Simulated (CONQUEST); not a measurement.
This CONQUEST 1.3 run on TiTeS needs a look.

Contents of Conquest_input:

```
IO.Title TiTeS
IO.Coordinates coords.dat
IO.FractionalAtomicCoords F
IO.Iprint 2
IO.Iprint_init 1
General.NumberOfSpecies 3
General.PseudopotentialType hamann
General.FunctionalType 102
General.DifferentFunctional T
AtomMove.TypeOfRun static
AtomMove.FullStress T
Grid.GridCutoff 120
DM.SolutionMethod diagon
Diag.MPMesh T
Diag.GammaCentred T
Diag.MPMeshX 4
Diag.MPMeshY 2
Diag.MPMeshZ 1
Diag.kT 0.1
minE.SCTolerance 1e-6
SC.MaxIters 75
IO.AtomChargeOutput T
SC.KerkerPreCondition T
SC.KerkerFactor 0.3
SC.LinearMixingFactor 0.3
%block ChemicalSpeciesLabel
1 127.600 Te
2 47.880 Ti
3 32.070 S
%endblock
```

coords.dat

```
    6.8096304145     0.0000000000     0.0000000000
    0.0000000000    11.7946258577     0.0000000000
    0.0000000000     0.0000000000    46.5067737781
12
  0.0000000000   0.0000000000  32.3338278653 1 T T T
  3.4048152072   5.8973129288  32.3338278653 1 T T T
  3.4048151732   1.9657709566  28.8038474221 2 T T T
  6.8096303804   7.8630838854  28.8038474221 2 T T T
  0.0000000340   3.9315419722  26.5045169953 3 T T T
  3.4048152413   9.8288549010  26.5045169953 3 T T T
  0.0000000000   0.0000000000  20.0022567828 1 T T T
  3.4048152072   5.8973129288  20.0022567828 1 T T T
  3.4048151732   1.9657709566  16.4722763861 2 T T T
  6.8096303804   7.8630838854  16.4722763861 2 T T T
  0.0000000340   3.9315419722  14.1729459128 3 T T T
  3.4048152413   9.8288549010  14.1729459128 3 T T T
```

Potentials or basis: PseudoDojo NC PBEsol, DZP, grid cutoff 120 Ha.

The run is started by

```sh
$ OMP_NUM_THREADS=1 Conquest
```

Output:

```text
Simulation cell dimensions:     6.8096 a0 x    11.7946 a0 x    46.5068 a0

      Atomic coordinates (a0)
         Atom         X         Y         Z  Species
            1    0.0000    0.0000   32.3338        1
            2    3.4048    5.8973   32.3338        1
            3    3.4048    1.9658   28.8038        2
            4   -0.0000    7.8631   28.8038        2
            5    0.0000    3.9315   26.5045        3
            6    3.4048    9.8289   26.5045        3
            7    0.0000    0.0000   20.0023        1
            8    3.4048    5.8973   20.0023        1
            9    3.4048    1.9658   16.4723        2
           10   -0.0000    7.8631   16.4723        2
           11    0.0000    3.9315   14.1729        3
           12    3.4048    9.8289   14.1729        3
[... 58 lines left out ...]
          Total number of electrons        :       135.999999999997783
    PulayMixSC: Pulay iteration     1 residual:              0.29747E-02
          Harris-Foulkes Energy            :      -699.146795400757583 Ha
          GroundState Energy (E-(1/2)TS)   :      -702.202544720744186 Ha
          Free Energy (E-TS)               :      -705.258294040730675 Ha
          DFT Total Energy                 :      -698.261451034979245 Ha
          Total number of electrons        :       136.000038793710502
    PulayMixSC: Pulay iteration     2 residual:              0.16691E-02
          Harris-Foulkes Energy            :      -699.209297367876729 Ha
          GroundState Energy (E-(1/2)TS)   :      -702.188423401432942 Ha
          Free Energy (E-TS)               :      -705.167549434989041 Ha
          DFT Total Energy                 :      -698.993579931733848 Ha
          Total number of electrons        :       136.000097108143308
[... 147 lines left out ...]
          Free Energy (E-TS)               :      -705.137617184140709 Ha
          DFT Total Energy                 :      -699.204556044932019 Ha
          Total number of electrons        :       136.000133320731692
    PulayMixSC: Pulay iteration    28 residual:              0.28432E-05
          Harris-Foulkes Energy            :      -699.204513781211745 Ha
          GroundState Energy (E-(1/2)TS)   :      -702.171066540481206 Ha
          Free Energy (E-TS)               :      -705.137619299750554 Ha
          DFT Total Energy                 :      -699.204543433450681 Ha
          Total number of electrons        :       136.000132593259451
    PulayMixSC: Pulay iteration    29 residual:              0.27032E-05
          Harris-Foulkes Energy            :      -699.204410854907906 Ha
          GroundState Energy (E-(1/2)TS)   :      -702.171018328105447 Ha
          Free Energy (E-TS)               :      -705.137625801302988 Ha
          DFT Total Energy                 :      -699.204440855148277 Ha
          Total number of electrons        :       136.000135391235688
```

Task: Diagnose the run.

Result: The run was cut off at its time limit. The input holds a flaw that was put in on purpose: smearing far too wide (Diag.kT = 0.1).

A run of the revPBE single point behind this was stopped at its time limit after 2.5 min of wall time on one thread of Intel Xeon 6975P-C (Granite Rapids). The host was shared with other jobs, which can slow a run.
